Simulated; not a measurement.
# GaH− (sextet): correlated methods under varied settings

What do other methods and options give for GaH− (sextet) at this geometry, and how long do they take?

Program: an electronic-structure code, Gaussian basis. Level of theory: the settings change from run to run. These are calculated values, not measurements.

14 further runs of the same task are left out: 5 that didn't finish, 9 set aside as unsound or not needed. Runs told in other sessions of the task aren't counted.

### 1 The system

The geometry is a PBE0/def2-TZVPD stationary point (not a proven minimum) of the parent state, kept for this charge and spin. No spin-orbit coupling is included. The filled d shell of Ga may be among the frozen orbitals whatever the setting's name suggests.

2 atoms, charge -1, spin multiplicity 6.

Atoms are counted from 1 here; the program's logs count them from 0.

Bond lengths: Ga1–H2 1.603 Å.

Geometry (Å):

```
Ga    0.00000    0.00000    0.00000
H     0.00000    0.00000    1.60260
```

### 2 CASSCF(5,9)/6-31G*

File in.yaml:

```yaml
crystal:
  periodic: [false, false, false]
  atoms:
    - {symbol: Ga, position_ang: [0.000000, 0.000000, 0.000000]}
    - {symbol: H, position_ang: [0.000000, 0.000000, 1.602600]}
basis:
  gaussian: {orbitals: "6-31G*"}
total_charge: -1
magnetization: {spin_polarized: false, initial_magnetization: 5}
correlation: {active_space: {window: {electrons: 5, orbitals: 9}}}
output: {forces: true}
```

Launch:

```console
$ dft run in.yaml --threads 1 --pin off --events-out ev --progress --plain --max-ram 2393MiB
```

The program printed:

```text
Functional definition: HF
  name "HF"
  cite "Fock, Z. Phys. 61, 126 (1930) doi:10.1007/BF01340294"
  parent pbe
  exchange = exact_x
  correlation = 0
343 factors; integrals over basis functions are off by at most 3.5e-4 eV
mean field evaluation 1: about -52328.9822 eV, gradient 2.1e1 eV
mean field evaluation 2: about -52329.0571 eV, gradient 2.0e1 eV
mean field evaluation 4: about -52332.8825 eV, gradient 1.6e0 eV
mean field evaluation 8: about -52332.9173 eV, gradient 1.1e-1 eV
mean field evaluation 16: about -52331.7377 eV, gradient 4.9e0 eV
mean field evaluation 32: about -52332.9189 eV, gradient 1.5e-6 eV
a density is far from that of the atoms, so the factors are made again for it
355 factors; integrals over basis functions are off by at most 3.5e-4 eV
mean field evaluation 64: about -52332.5887 eV, gradient 1.7e1 eV
mean field evaluation 96: about -52332.8583 eV, gradient 1.1e0 eV
mean field -52332.91895286 eV, -1923.1992989912 hartree, gradient 5.9e-6 eV, S^2 8.750000; 5 other end points of the search recorded, 0 dependent functions left out
reference -52332.91895286 eV, -1923.1992989912 hartree; 19, 14 occupied and 18, 23 virtual orbitals, 355 factors
state -52333.09983081 eV, -1923.2059461330 hartree
the calculation of the forces begins
Total energy: -52333.09983081 eV, -1923.2059461330 hartree
Atom 0 at     0.000000     0.000000     0.000000 Å, force    -0.000000     0.000000    -4.757743 eV/Å
Atom 1 at     0.000000     0.000000     1.602600 Å, force     0.000000    -0.000000     4.757743 eV/Å
Dipole moment:     0.000000    -0.000000     0.137697 e Å
```

It took 2 s on 1 thread of Arm Neoverse V1, shared host.

From the report: 126 determinants; active occupations 1.00, 1.00, 0.99, 0.99, 0.99, 0.01, 0.01, 0.01, 0.00.

### 3 HF (ROHF)/aug-cc-pVDZ

File in.yaml:

```yaml
crystal:
  periodic: [false, false, false]
  atoms:
    - {symbol: Ga, position_ang: [0.000000, 0.000000, 0.000000]}
    - {symbol: H, position_ang: [0.000000, 0.000000, 1.602600]}
basis:
  gaussian: {orbitals: aug-cc-pVDZ}
total_charge: -1
magnetization: {spin_polarized: false, initial_magnetization: 5}
hamiltonian: {xc: hf}
output: {orbitals: {seedname: orbitals}}
```

Launched as before.

The program printed (excerpt; [...] marks lines left out):

```text
Functional definition: HF
  name "HF"
  cite "Fock, Z. Phys. 61, 126 (1930) doi:10.1007/BF01340294"
  parent pbe
[...]
493 factors; integrals over basis functions are off by at most 6.5e-4 eV
[...]
a density is far from that of the atoms, so the factors are made again for it
505 factors; integrals over basis functions are off by at most 6.5e-4 eV
[...]
mean field -52341.41933990 eV, -1923.5116824532 hartree, gradient 4.9e-6 eV, S^2 8.750000; 0 other end points of the search recorded, 0 dependent functions left out
reference -52341.41933990 eV, -1923.5116824532 hartree; 19, 14 occupied and 26, 31 virtual orbitals, 505 factors
Total energy: -52341.41933990 eV, -1923.5116824532 hartree
```

It took 1.9 s on 1 thread of Arm Neoverse V1, shared host.

### 4 CASSCF(5,6)/aug-cc-pVDZ

in.yaml: that of step 3 with these lines changed.

```diff
@@ -9,3 +9,4 @@
 magnetization: {spin_polarized: false, initial_magnetization: 5}
-hamiltonian: {xc: hf}
-output: {orbitals: {seedname: orbitals}}
+hamiltonian: {pseudopotentials: {relativity: scalar}}
+correlation: {active_space: {window: {electrons: 5, orbitals: 6}, states: [{multiplicity: 6, weights: [1, 1, 1]}], root: 0}}
+accuracy: high
```

Launched as before.

The program printed (excerpt; [...] marks lines left out):

```text
Functional definition: HF
  name "HF"
  cite "Fock, Z. Phys. 61, 126 (1930) doi:10.1007/BF01340294"
  parent pbe
[...]
800 factors; integrals over basis functions are off by at most 4.1e-9 eV
[...]
mean field -52750.49421940 eV, -1938.5449069937 hartree, gradient 5.0e-8 eV, S^2 8.750000; 12 other end points of the search recorded, 0 dependent functions left out
reference -52750.49421940 eV, -1938.5449069937 hartree; 19, 14 occupied and 26, 31 virtual orbitals, 800 factors
state -52750.42414568 eV, -1938.5423318319 hartree
state -52750.02462811 eV, -1938.5276498322 hartree
state -52747.10674894 eV, -1938.4204197505 hartree
Total energy: -52750.42414568 eV, -1938.5423318319 hartree
Relativity: scalar
```

It took 4.7 s on 1 thread of Arm Neoverse V1, shared host.

From the report: 6 determinants; active occupations (of the averaged states) 1.00, 1.00, 1.00, 0.67, 0.67, 0.67.

### 5 MRCISD+Q(5,8)/def2-mTZVP

File in.yaml:

```yaml
crystal:
  periodic: [false, false, false]
  atoms:
    - {symbol: Ga, position_ang: [0.000000, 0.000000, 0.000000]}
    - {symbol: H, position_ang: [0.000000, 0.000000, 1.602600]}
basis:
  gaussian: {orbitals: def2-mTZVP, point_charges: [{charge: 0.50, position_ang: [2.763, -0.660, -0.442]}]}
total_charge: -1
magnetization: {spin_polarized: false, initial_magnetization: 5}
correlation: {method: fic_mrcisd_q, electrons: outside_noble_gas, active_space: {window: {electrons: 5, orbitals: 8}}}
scf: {lower_state_search: light}
```

Same command.

The program printed (excerpt; [...] marks lines left out):

```text
Functional definition: HF
  name "HF"
  cite "Fock, Z. Phys. 61, 126 (1930) doi:10.1007/BF01340294"
  parent pbe
[...]
366 factors; integrals over basis functions are off by at most 6.5e-4 eV
[...]
mean field -52343.19310893 eV, -1923.5768672627 hartree, gradient 1.1e-6 eV, S^2 8.750000; 0 other end points of the search recorded, 0 dependent functions left out
reference -52343.19310893 eV, -1923.5768672627 hartree; 19, 14 occupied and 20, 25 virtual orbitals, 366 factors
state -52343.31707478 eV, -1923.5814229237 hartree
contracted CI cycle   1: correlation 0.00000000 eV, 0.0000000000 hartree, residual 3.56e0 eV
contracted CI cycle   2: correlation -0.36381960 eV, -0.0133701236 hartree, residual 8.80e-1 eV
contracted CI cycle   3: correlation -0.38360393 eV, -0.0140971843 hartree, residual 1.90e-1 eV
contracted CI cycle   4: correlation -0.38446094 eV, -0.0141286788 hartree, residual 6.65e-2 eV
contracted CI cycle   5: correlation -0.38459985 eV, -0.0141337839 hartree, residual 2.81e-2 eV
contracted CI cycle   6: correlation -0.38461913 eV, -0.0141344924 hartree, residual 1.06e-2 eV
contracted CI cycle   7: correlation -0.38462148 eV, -0.0141345787 hartree, residual 3.31e-3 eV
contracted CI cycle   8: correlation -0.38462166 eV, -0.0141345854 hartree, residual 8.51e-4 eV
state -52343.31707478 eV, -1923.5814229237 hartree; corrected -52343.70725187 eV, -1923.5957616671 hartree
Total energy: -52343.70725187 eV, -1923.5957616671 hartree
```

Run time: 4.5 s. Hardware: 1 thread of Arm Neoverse V1, shared host; peak memory 0.26 GiB.

From the report: 56 determinants; active occupations 1.00, 1.00, 1.00, 1.00, 1.00, 0.00, 0.00, 0.00.

### 6 BCCD on ROHF/pcseg-2

File in.yaml:

```yaml
crystal:
  periodic: [false, false, false]
  atoms:
    - {symbol: Ga, position_ang: [0.000000, 0.000000, 0.000000]}
    - {symbol: H, position_ang: [0.000000, 0.000000, 1.602600]}
basis:
  gaussian: {orbitals: pcseg-2}
total_charge: -1
magnetization: {spin_polarized: false, initial_magnetization: 5}
correlation: {method: bccd, electrons: outside_noble_gas}
output: {forces: true}
```

Same command.

The program printed (excerpt; [...] marks lines left out):

```text
Functional definition: HF
  name "HF"
  cite "Fock, Z. Phys. 61, 126 (1930) doi:10.1007/BF01340294"
  parent pbe
[...]
369 factors; integrals over basis functions are off by at most 1.2e-3 eV
[...]
a density is far from that of the atoms, so the factors are made again for it
383 factors; integrals over basis functions are off by at most 1.2e-3 eV
[...]
mean field -52341.35636436 eV, -1923.5093681446 hartree, gradient 2.4e-6 eV, S^2 8.750000; 6 other end points of the search recorded, 0 dependent functions left out
determinant -52341.35636436 eV, -1923.5093681446 hartree, with singles and doubles -52342.07597368 eV, -1923.5358132993 hartree
determinant -52339.98616392 eV, -1923.4590142074 hartree, with singles and doubles -52340.64509298 eV, -1923.4832294036 hartree
determinant -52338.59694415 eV, -1923.4079613224 hartree, with singles and doubles -52339.23264557 eV, -1923.4313229187 hartree
determinant -52338.15706002 eV, -1923.3917958787 hartree, with singles and doubles -52338.87874698 eV, -1923.4183173854 hartree
14 core orbitals not correlated: weight in the atoms' cores, before any rotation towards them, 0.994 or more for the frozen orbitals, at most 0.006 for the correlated occupied ones
reference -52341.35636436 eV, -1923.5093681446 hartree; 5, 0 occupied and 38, 43 virtual orbitals, 383 factors
second order -0.52445614 eV of doubles, -0.00000286 eV of singles
cycle   1  -0.72767645 eV  change   -8.3e-2 eV  update   1.2e-2
[...]
cycle  10  -0.73357219 eV  change    2.8e-8 eV  update   7.5e-7
[...]
Total energy: -52342.08993655 eV, -1923.5363264253 hartree
Atom 0 at     0.000000     0.000000     0.000000 Å, force     0.000000    -0.000000    -6.067137 eV/Å
Atom 1 at     0.000000     0.000000     1.602600 Å, force    -0.000000     0.000000     6.067137 eV/Å
Dipole moment:     0.000000     0.000000     1.152285 e Å
```

Run time: 4.9 s. Hardware: 1 thread of Arm Neoverse V1, shared host.

From the report: correlation -0.7336 eV; largest double amplitude 0.06.

### 7 CCSD on ROHF/aug-cc-pVDZ

File in.yaml:

```yaml
crystal:
  periodic: [false, false, false]
  atoms:
    - {symbol: Ga, position_ang: [0.000000, 0.000000, 0.000000]}
    - {symbol: H, position_ang: [0.000000, 0.000000, 1.602600]}
basis:
  gaussian: {orbitals: aug-cc-pVDZ}
total_charge: -1
magnetization: {spin_polarized: false, initial_magnetization: 5}
correlation: {method: ccsd, electrons: all, diis_vectors: 1}
accuracy: high
scf: {lower_state_search: off}
```

Launched as before.

The program printed (excerpt; [...] marks lines left out):

```text
Functional definition: HF
  name "HF"
  cite "Fock, Z. Phys. 61, 126 (1930) doi:10.1007/BF01340294"
  parent pbe
[...]
800 factors; integrals over basis functions are off by at most 4.1e-9 eV
[...]
mean field -52341.41938773 eV, -1923.5116842109 hartree, gradient 3.8e-8 eV, S^2 8.750000; 0 other end points of the search recorded, 0 dependent functions left out
reference -52341.41938773 eV, -1923.5116842109 hartree; 19, 14 occupied and 26, 31 virtual orbitals, 800 factors
second order -1.08185661 eV of doubles, -0.03142530 eV of singles
cycle   1  -1.20791239 eV  change   -9.4e-2 eV  update   5.1e-2
[...]
cycle  83  -1.32394404 eV  change  -1.6e-10 eV  update   2.9e-9
Total energy: -52342.74333178 eV, -1923.5603382571 hartree
Checks for a lower state left out: stability, starts, cluster_reference, orbital_swaps, neighbouring_geometries, increment
```

Run time: 14 s. Hardware: 1 thread of Arm Neoverse V1, shared host.

From the report: correlation -1.3239 eV; T1 0.024; largest double amplitude 0.04.

### 8 The runs in one table

Where basis and cores are those of an earlier FCI/aug-cc-pVDZ run (-52342.0081 eV), and the records show the same count of frozen orbitals and kind of state, the miss against it is given; a blank cell means that this couldn't be shown.

| level | correlated | functions | energy (eV) | from FCI (meV) | time |
| --- | --- | --- | --- | --- | --- |
| CASSCF(5,9)/6-31G* |  | 37 | -52333.0998 |  | 2 s |
| HF (ROHF)/aug-cc-pVDZ |  | 45 | -52341.4193 | 588.8 | 1.9 s |
| CASSCF(5,6)/aug-cc-pVDZ (lowest root of an average, relativity set) |  | 45 | -52750.4241 |  | 4.7 s |
| MRCISD+Q(5,8)/def2-mTZVP (beside a point charge) | outside noble gas | 39 | -52343.7073 |  | 4.5 s |
| BCCD on ROHF/pcseg-2 | outside noble gas | 57 | -52342.0899 |  | 4.9 s |
| CCSD on ROHF/aug-cc-pVDZ | all | 45 | -52342.7433 |  | 14 s |

### 9 Summary of results

| quantity | value |
| --- | --- |
| runs | 6 |
| quickest | HF (ROHF)/aug-cc-pVDZ, 1.9 s |
| slowest | CCSD on ROHF/aug-cc-pVDZ, 14 s |

**Reading.** Total energies in different bases, with other cores or another treatment of relativity can't be set against each other. «valence» and «outside noble gas» are the program's key words; the logs give how many orbitals each freezes, and for Ga to Kr the 3d shell needn't follow the word's plain sense. CCSD on ROHF/aug-cc-pVDZ took 7 times as long as HF (ROHF)/aug-cc-pVDZ; the jobs differ in more than the method. Hartree-Fock, CASSCF and CASCI lack dynamic correlation by design.

The anion's highest level is positive in at least one run, so there the basis alone may hold the extra electron.
